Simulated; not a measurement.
# SiSnH₃Cl₃: a few dozen steps of dynamics

Aim: follow SiSnH₃Cl₃ for 20 steps with a Langevin thermostat (500 K) and see how far bonds stretch and how energy moves between motion and potential.

Method: r2SCAN/def2-SVP with D3(BJ) dispersion; program: unnamed code, Gaussian basis.

**1. The geometry**

The geometry comes from an earlier relaxation with PBE0-D4/def2-TZVP; it is a stationary point, not always the lowest conformer. Sn takes the def2 core potential; no spin-orbit term is included.

SMILES `Cl[Si](Cl)(Cl)[SnH3]`, 8 atoms, charge 0, spin multiplicity 1.

Atoms are counted from 1 here; the program's logs count them from 0.

Bond lengths: Cl1–Si2 2.046 Å, Si2–Cl3 2.046 Å, Si2–Cl4 2.046 Å, Si2–Sn5 2.561 Å, Sn5–H6 1.702 Å, Sn5–H7 1.703 Å, Sn5–H8 1.702 Å. Angles: Cl1–Si2–Cl3 107.8°, Cl1–Si2–Cl4 107.8°, Cl1–Si2–Sn5 111.1°, Cl3–Si2–Cl4 107.8°, Cl3–Si2–Sn5 111.0°, Cl4–Si2–Sn5 111.1°, Si2–Sn5–H6 108.7°, Si2–Sn5–H7 108.7°, Si2–Sn5–H8 108.8°, H6–Sn5–H7 110.2°, H6–Sn5–H8 110.2°, H7–Sn5–H8 110.2°.

As a file:

```xyz
8
Cl3H3SiSn
Cl   -0.6713   -2.2507    1.3848
Si    0.5297   -1.0775    0.2153
Cl    2.3136   -0.8403    1.1892
Cl    0.8953   -2.0923   -1.5234
Sn   -0.5684    1.1880   -0.2550
H    -0.8407    1.9819    1.2262
H     0.4786    2.1091   -1.2318
H    -2.0446    0.9246   -1.0611
```

**2. Dynamics**

in.yaml

```yaml
crystal:
  periodic: [false, false, false]
  atoms:
    - {symbol: Cl, position_ang: [-0.671264, -2.250651, 1.384780]}
    - {symbol: Si, position_ang: [0.529739, -1.077475, 0.215320]}
    - {symbol: Cl, position_ang: [2.313611, -0.840287, 1.189164]}
    - {symbol: Cl, position_ang: [0.895280, -2.092320, -1.523401]}
    - {symbol: Sn, position_ang: [-0.568367, 1.188026, -0.255018]}
    - {symbol: H, position_ang: [-0.840681, 1.981900, 1.226221]}
    - {symbol: H, position_ang: [0.478585, 2.109107, -1.231788]}
    - {symbol: H, position_ang: [-2.044603, 0.924600, -1.061077]}
basis:
  gaussian: {orbitals: def2-SVP}
hamiltonian: {xc: {name: r2SCAN}, dispersion: d3bj}
md: {timestep: 1 fs, n_steps: 20, ensemble: nvt_langevin, temperature: 500, initial_velocities: maxwell_boltzmann, friction: 0.01, seed: 683}
```

Command:

```sh
$ dft run in.yaml --threads 4 --pin off --events-out ev --progress --plain --max-ram 10444MiB
```

The program printed:

```text
Warning: the engine holds no damping parameters fitted to this dispersion correction and functional, so the run takes those fitted to r2scan beside the three-body term, which d3bj leaves out (hamiltonian.dispersion, under Limitations)
Functional definition: r2SCAN
  name "r2SCAN"
  cite "Furness, Kaplan, Ning, Perdew & Sun, J. Phys. Chem. Lett. 11, 8208 (2020) doi:10.1021/acs.jpclett.0c02405"
  cite "Furness, Kaplan, Ning, Perdew & Sun, J. Phys. Chem. Lett. 11, 9248 (2020) doi:10.1021/acs.jpclett.0c03077"
  parent r2scan
  parameter k0 = 0.174
  parameter k1 = 0.065
  parameter a1 = 4.9479
  exchange = r2scan_x(k0 = k0, k1 = k1, a1 = a1)
  correlation = r2scan_c
1246 factors; their error is unknown
mean field evaluation 1: about -51313.9640 eV, gradient 1.5e1 eV
mean field evaluation 2: about -51313.9823 eV, gradient 1.5e1 eV
mean field evaluation 4: about -51314.5839 eV, gradient 5.3e-1 eV
mean field evaluation 8: about -51314.5111 eV, gradient 8.8e-2 eV
mean field -51314.51112987 eV, -1885.7735017978 hartree, gradient 2.1e-5 eV, S^2 0.000000; 0 other end points of the search recorded, 0 dependent functions left out
the calculation of the forces begins
reference -51314.51114064 eV, -1885.7735021937 hartree; 45, 45 occupied and 68, 68 virtual orbitals, 1246 factors
md step     0: t =     0.00 fs  T =   437.5 K  F+E_penalty+E_count = -51314.60060789 eV  E_kin = 0.452410 eV  (25 SCF iters)
these checks for a lower state are left out or cut short: starts, cluster_reference, orbital_swaps, neighbouring_geometries, increment
1246 factors; their error is unknown
mean field evaluation 16: about -51314.5684 eV, gradient 2.6e0 eV
mean field -51314.50004080 eV, -1885.7730942820 hartree, gradient 9.6e-6 eV, S^2 0.000000; 0 other end points of the search recorded, 0 dependent functions left out
the calculation of the forces begins
reference -51314.50005156 eV, -1885.7730946773 hartree; 45, 45 occupied and 68, 68 virtual orbitals, 1246 factors
md step     1: t =     1.00 fs  T =   404.4 K  F+E_penalty+E_count = -51314.58939164 eV  E_kin = 0.418155 eV  (29 SCF iters)
these checks for a lower state are left out or cut short: starts, cluster_reference, orbital_swaps, neighbouring_geometries, increment
1246 factors; their error is unknown
mean field -51314.46485556 eV, -1885.7718012484 hartree, gradient 9.7e-6 eV, S^2 0.000000; 0 other end points of the search recorded, 0 dependent functions left out
the calculation of the forces begins
reference -51314.46486631 eV, -1885.7718016432 hartree; 45, 45 occupied and 68, 68 virtual orbitals, 1246 factors
md step     2: t =     2.00 fs  T =   328.4 K  F+E_penalty+E_count = -51314.55409480 eV  E_kin = 0.339610 eV  (29 SCF iters)
these checks for a lower state are left out or cut short: starts, cluster_reference, orbital_swaps, neighbouring_geometries, increment
1246 factors; their error is unknown
mean field evaluation 32: about -51314.4192 eV, gradient 9.3e-2 eV
mean field -51314.41922635 eV, -1885.7701244057 hartree, gradient 9.9e-6 eV, S^2 0.000000; 0 other end points of the search recorded, 0 dependent functions left out
the calculation of the forces begins
reference -51314.41923709 eV, -1885.7701248004 hartree; 45, 45 occupied and 68, 68 virtual orbitals, 1246 factors
md step     3: t =     3.00 fs  T =   287.3 K  F+E_penalty+E_count = -51314.50836488 eV  E_kin = 0.297049 eV  (29 SCF iters)
these checks for a lower state are left out or cut short: starts, cluster_reference, orbital_swaps, neighbouring_geometries, increment
1246 factors; their error is unknown
mean field -51314.37277736 eV, -1885.7684174369 hartree, gradient 1.0e-5 eV, S^2 0.000000; 0 other end points of the search recorded, 0 dependent functions left out
the calculation of the forces begins
reference -51314.37278810 eV, -1885.7684178316 hartree; 45, 45 occupied and 68, 68 virtual orbitals, 1246 factors
md step     4: t =     4.00 fs  T =   276.3 K  F+E_penalty+E_count = -51314.46182984 eV  E_kin = 0.285665 eV  (29 SCF iters)
these checks for a lower state are left out or cut short: starts, cluster_reference, orbital_swaps, neighbouring_geometries, increment
1246 factors; their error is unknown
mean field -51314.33953150 eV, -1885.7671956742 hartree, gradient 1.0e-5 eV, S^2 0.000000; 0 other end points of the search recorded, 0 dependent functions left out
the calculation of the forces begins
reference -51314.33954225 eV, -1885.7671960690 hartree; 45, 45 occupied and 68, 68 virtual orbitals, 1246 factors
md step     5: t =     5.00 fs  T =   296.1 K  F+E_penalty+E_count = -51314.42852446 eV  E_kin = 0.306147 eV  (29 SCF iters)
these checks for a lower state are left out or cut short: starts, cluster_reference, orbital_swaps, neighbouring_geometries, increment
1246 factors; their error is unknown
mean field -51314.32563309 eV, -1885.7666849170 hartree, gradient 1.1e-5 eV, S^2 0.000000; 0 other end points of the search recorded, 0 dependent functions left out
the calculation of the forces begins
reference -51314.32564385 eV, -1885.7666853122 hartree; 45, 45 occupied and 68, 68 virtual orbitals, 1246 factors
md step     6: t =     6.00 fs  T =   295.0 K  F+E_penalty+E_count = -51314.41458857 eV  E_kin = 0.305014 eV  (29 SCF iters)
these checks for a lower state are left out or cut short: starts, cluster_reference, orbital_swaps, neighbouring_geometries, increment
1246 factors; their error is unknown
mean field evaluation 64: about -51314.3295 eV, gradient 1.2e-5 eV
mean field -51314.32945111 eV, -1885.7668252265 hartree, gradient 1.2e-5 eV, S^2 0.000000; 0 other end points of the search recorded, 0 dependent functions left out
the calculation of the forces begins
reference -51314.32946187 eV, -1885.7668256220 hartree; 45, 45 occupied and 68, 68 virtual orbitals, 1246 factors
md step     7: t =     7.00 fs  T =   313.9 K  F+E_penalty+E_count = -51314.41838972 eV  E_kin = 0.324642 eV  (29 SCF iters)
these checks for a lower state are left out or cut short: starts, cluster_reference, orbital_swaps, neighbouring_geometries, increment
1246 factors; their error is unknown
mean field -51314.34821747 eV, -1885.7675148776 hartree, gradient 1.2e-5 eV, S^2 0.000000; 0 other end points of the search recorded, 0 dependent functions left out
the calculation of the forces begins
reference -51314.34822824 eV, -1885.7675152734 hartree; 45, 45 occupied and 68, 68 virtual orbitals, 1246 factors
md step     8: t =     8.00 fs  T =   349.4 K  F+E_penalty+E_count = -51314.43716519 eV  E_kin = 0.361289 eV  (28 SCF iters)
these checks for a lower state are left out or cut short: starts, cluster_reference, orbital_swaps, neighbouring_geometries, increment
1246 factors; their error is unknown
mean field -51314.36319284 eV, -1885.7680652122 hartree, gradient 1.3e-5 eV, S^2 0.000000; 0 other end points of the search recorded, 0 dependent functions left out
the calculation of the forces begins
reference -51314.36320362 eV, -1885.7680656085 hartree; 45, 45 occupied and 68, 68 virtual orbitals, 1246 factors
md step     9: t =     9.00 fs  T =   332.7 K  F+E_penalty+E_count = -51314.45217405 eV  E_kin = 0.344008 eV  (29 SCF iters)
these checks for a lower state are left out or cut short: starts, cluster_reference, orbital_swaps, neighbouring_geometries, increment
1246 factors; their error is unknown
mean field -51314.35822141 eV, -1885.7678825157 hartree, gradient 1.3e-5 eV, S^2 0.000000; 0 other end points of the search recorded, 0 dependent functions left out
the calculation of the forces begins
reference -51314.35823221 eV, -1885.7678829125 hartree; 45, 45 occupied and 68, 68 virtual orbitals, 1246 factors
md step    10: t =    10.00 fs  T =   318.4 K  F+E_penalty+E_count = -51314.44725061 eV  E_kin = 0.329262 eV  (29 SCF iters)
these checks for a lower state are left out or cut short: starts, cluster_reference, orbital_swaps, neighbouring_geometries, increment
1246 factors; their error is unknown
mean field -51314.32866000 eV, -1885.7667961536 hartree, gradient 1.3e-5 eV, S^2 0.000000; 0 other end points of the search recorded, 0 dependent functions left out
the calculation of the forces begins
reference -51314.32867080 eV, -1885.7667965508 hartree; 45, 45 occupied and 68, 68 virtual orbitals, 1246 factors
md step    11: t =    11.00 fs  T =   303.8 K  F+E_penalty+E_count = -51314.41775028 eV  E_kin = 0.314190 eV  (29 SCF iters)
these checks for a lower state are left out or cut short: starts, cluster_reference, orbital_swaps, neighbouring_geometries, increment
1246 factors; their error is unknown
mean field evaluation 96: about -51314.2851 eV, gradient 2.7e-5 eV
mean field -51314.28509246 eV, -1885.7651950763 hartree, gradient 1.3e-5 eV, S^2 0.000000; 0 other end points of the search recorded, 0 dependent functions left out
the calculation of the forces begins
reference -51314.28510327 eV, -1885.7651954737 hartree; 45, 45 occupied and 68, 68 virtual orbitals, 1246 factors
md step    12: t =    12.00 fs  T =   261.9 K  F+E_penalty+E_count = -51314.37424786 eV  E_kin = 0.270854 eV  (29 SCF iters)
these checks for a lower state are left out or cut short: starts, cluster_reference, orbital_swaps, neighbouring_geometries, increment
1246 factors; their error is unknown
mean field -51314.25034273 eV, -1885.7639180471 hartree, gradient 1.3e-5 eV, S^2 0.000000; 0 other end points of the search recorded, 0 dependent functions left out
the calculation of the forces begins
reference -51314.25035354 eV, -1885.7639184444 hartree; 45, 45 occupied and 68, 68 virtual orbitals, 1246 factors
md step    13: t =    13.00 fs  T =   192.0 K  F+E_penalty+E_count = -51314.33954665 eV  E_kin = 0.198550 eV  (29 SCF iters)
these checks for a lower state are left out or cut short: starts, cluster_reference, orbital_swaps, neighbouring_geometries, increment
1246 factors; their error is unknown
mean field -51314.24010259 eV, -1885.7635417290 hartree, gradient 1.3e-5 eV, S^2 0.000000; 0 other end points of the search recorded, 0 dependent functions left out
the calculation of the forces begins
reference -51314.24011339 eV, -1885.7635421260 hartree; 45, 45 occupied and 68, 68 virtual orbitals, 1246 factors
md step    14: t =    14.00 fs  T =   218.1 K  F+E_penalty+E_count = -51314.32933640 eV  E_kin = 0.225556 eV  (30 SCF iters)
these checks for a lower state are left out or cut short: starts, cluster_reference, orbital_swaps, neighbouring_geometries, increment
1246 factors; their error is unknown
mean field -51314.25663178 eV, -1885.7641491655 hartree, gradient 1.3e-5 eV, S^2 0.000000; 0 other end points of the search recorded, 0 dependent functions left out
the calculation of the forces begins
reference -51314.25664257 eV, -1885.7641495622 hartree; 45, 45 occupied and 68, 68 virtual orbitals, 1246 factors
md step    15: t =    15.00 fs  T =   224.6 K  F+E_penalty+E_count = -51314.34587346 eV  E_kin = 0.232229 eV  (30 SCF iters)
these checks for a lower state are left out or cut short: starts, cluster_reference, orbital_swaps, neighbouring_geometries, increment
1246 factors; their error is unknown
mean field -51314.29210355 eV, -1885.7654527292 hartree, gradient 1.3e-5 eV, S^2 0.000000; 0 other end points of the search recorded, 0 dependent functions left out
the calculation of the forces begins
reference -51314.29211434 eV, -1885.7654531254 hartree; 45, 45 occupied and 68, 68 virtual orbitals, 1246 factors
md step    16: t =    16.00 fs  T =   260.4 K  F+E_penalty+E_count = -51314.38132592 eV  E_kin = 0.269315 eV  (29 SCF iters)
these checks for a lower state are left out or cut short: starts, cluster_reference, orbital_swaps, neighbouring_geometries, increment
1246 factors; their error is unknown
mean field evaluation 128: about -51314.3978 eV, gradient 2.3e0 eV
mean field -51314.32834528 eV, -1885.7667845880 hartree, gradient 1.3e-5 eV, S^2 0.000000; 0 other end points of the search recorded, 0 dependent functions left out
the calculation of the forces begins
reference -51314.32835604 eV, -1885.7667849835 hartree; 45, 45 occupied and 68, 68 virtual orbitals, 1246 factors
1246 factors; their error is unknown
mean field -51314.32834528 eV, -1885.7667845880 hartree, gradient 1.3e-5 eV, S^2 0.000000; 1 other end points of the search recorded, 0 dependent functions left out
the calculation of the forces begins
reference -51314.32835604 eV, -1885.7667849835 hartree; 45, 45 occupied and 68, 68 virtual orbitals, 1246 factors
md step    17: t =    17.00 fs  T =   299.1 K  F+E_penalty+E_count = -51314.41754352 eV  E_kin = 0.309274 eV  (27 SCF iters)
these checks for a lower state are left out or cut short: starts, cluster_reference, orbital_swaps, neighbouring_geometries, increment
1246 factors; their error is unknown
mean field -51314.34766505 eV, -1885.7674945765 hartree, gradient 1.3e-5 eV, S^2 0.000000; 0 other end points of the search recorded, 0 dependent functions left out
the calculation of the forces begins
reference -51314.34767579 eV, -1885.7674949714 hartree; 45, 45 occupied and 68, 68 virtual orbitals, 1246 factors
md step    18: t =    18.00 fs  T =   308.9 K  F+E_penalty+E_count = -51314.43685597 eV  E_kin = 0.319384 eV  (29 SCF iters)
these checks for a lower state are left out or cut short: starts, cluster_reference, orbital_swaps, neighbouring_geometries, increment
1246 factors; their error is unknown
mean field evaluation 160: about -51314.4172 eV, gradient 2.3e0 eV
mean field -51314.34770045 eV, -1885.7674958773 hartree, gradient 1.2e-5 eV, S^2 0.000000; 0 other end points of the search recorded, 0 dependent functions left out
the calculation of the forces begins
reference -51314.34771117 eV, -1885.7674962715 hartree; 45, 45 occupied and 68, 68 virtual orbitals, 1246 factors
md step    19: t =    19.00 fs  T =   342.2 K  F+E_penalty+E_count = -51314.43689862 eV  E_kin = 0.353865 eV  (29 SCF iters)
these checks for a lower state are left out or cut short: starts, cluster_reference, orbital_swaps, neighbouring_geometries, increment
1246 factors; their error is unknown
mean field -51314.33139513 eV, -1885.7668966680 hartree, gradient 1.2e-5 eV, S^2 0.000000; 0 other end points of the search recorded, 0 dependent functions left out
the calculation of the forces begins
reference -51314.33140584 eV, -1885.7668970617 hartree; 45, 45 occupied and 68, 68 virtual orbitals, 1246 factors
1246 factors; their error is unknown
mean field -51314.33139513 eV, -1885.7668966680 hartree, gradient 1.2e-5 eV, S^2 0.000000; 1 other end points of the search recorded, 0 dependent functions left out
the calculation of the forces begins
reference -51314.33140584 eV, -1885.7668970617 hartree; 45, 45 occupied and 68, 68 virtual orbitals, 1246 factors
md step    20: t =    20.00 fs  T =   349.1 K  F+E_penalty+E_count = -51314.42060660 eV  E_kin = 0.361007 eV  (27 SCF iters)
Total energy: -51314.42061731 eV, -1885.7701755228 hartree
Atom 0 at    -0.664158    -2.231928     1.392985 Å, force    -0.456761    -0.651142     0.636361 eV/Å
Atom 1 at     0.513362    -1.089128     0.226661 Å, force     1.461779     0.941748     0.262712 eV/Å
Atom 2 at     2.418184    -0.769811     1.193673 Å, force    -1.163197    -0.303587    -0.602583 eV/Å
Atom 3 at     0.804415    -2.048954    -1.561175 Å, force     0.144984    -0.186534    -0.180085 eV/Å
Atom 4 at    -0.556419     1.161987    -0.259032 Å, force     0.852916     1.145132    -0.301851 eV/Å
Atom 5 at    -0.588008     2.283290     1.082755 Å, force    -0.094034    -0.477808    -0.267387 eV/Å
Atom 6 at     0.572607     1.951273    -1.410271 Å, force    -0.658972    -0.458188     0.480853 eV/Å
Atom 7 at    -2.096237     0.956923    -0.952970 Å, force    -0.086715    -0.009621    -0.028020 eV/Å
Dipole moment:    -0.291514     0.146711    -0.041578 e Å
```

It took 98 s on 4 threads of Intel Xeon at 2.50GHz, shared host.

**3. The trajectory**

Every 1 steps, with energies from the start:

```
time (fs)  T (K)  potential (meV)  Sn5–H6 (Å)
      0.0    438              0.0       1.702
      1.0    404             11.2       1.731
      2.0    328             46.5       1.759
      3.0    287             92.2       1.782
      4.0    276            138.8       1.798
      5.0    296            172.1       1.806
      6.0    295            186.0       1.806
      7.0    314            182.2       1.796
      8.0    349            163.4       1.775
      9.0    333            148.4       1.749
     10.0    318            153.4       1.719
     11.0    304            182.9       1.688
     12.0    262            226.4       1.659
     13.0    192            261.1       1.640
     14.0    218            271.3       1.632
     15.0    225            254.7       1.636
     16.0    260            219.3       1.648
     17.0    299            183.1       1.670
     18.0    309            163.8       1.695
     19.0    342            163.7       1.721
     20.0    349            180.0       1.749
```

Positions (Å) and forces (eV/Å) at 20.0 fs:

```xyz
8

Cl   -0.664   -2.232    1.393   -0.457   -0.651    0.636
Si    0.513   -1.089    0.227    1.462    0.942    0.263
Cl    2.418   -0.770    1.194   -1.163   -0.304   -0.603
Cl    0.804   -2.049   -1.561    0.145   -0.187   -0.180
Sn   -0.556    1.162   -0.259    0.853    1.145   -0.302
H    -0.588    2.283    1.083   -0.094   -0.478   -0.267
H     0.573    1.951   -1.410   -0.659   -0.458    0.481
H    -2.096    0.957   -0.953   -0.087   -0.010   -0.028
```

**4. Outcome**

```
                         quantity                          value
                           length             20 steps of 1.0 fs
temperature, first and last frame                     438, 349 K
         temperature, second half  mean 280 K, from 192 to 349 K
           swing of the potential                        271 meV
                  range of Sn5–H6               1.632 to 1.806 Å
```

**Reading.** From 438 K at the start the temperature swings between 192 and 438 K: with 8 atoms it has no steady value yet; starting near a minimum, about half of the kinetic energy flows into the potential. The first value differs from the one set because the log counts other degrees of freedom than the draw of velocities did. Sn5–H6 swings as far as any bond, by 0.17 Å; no bond breaks. A run of 20 fs gives no averages.
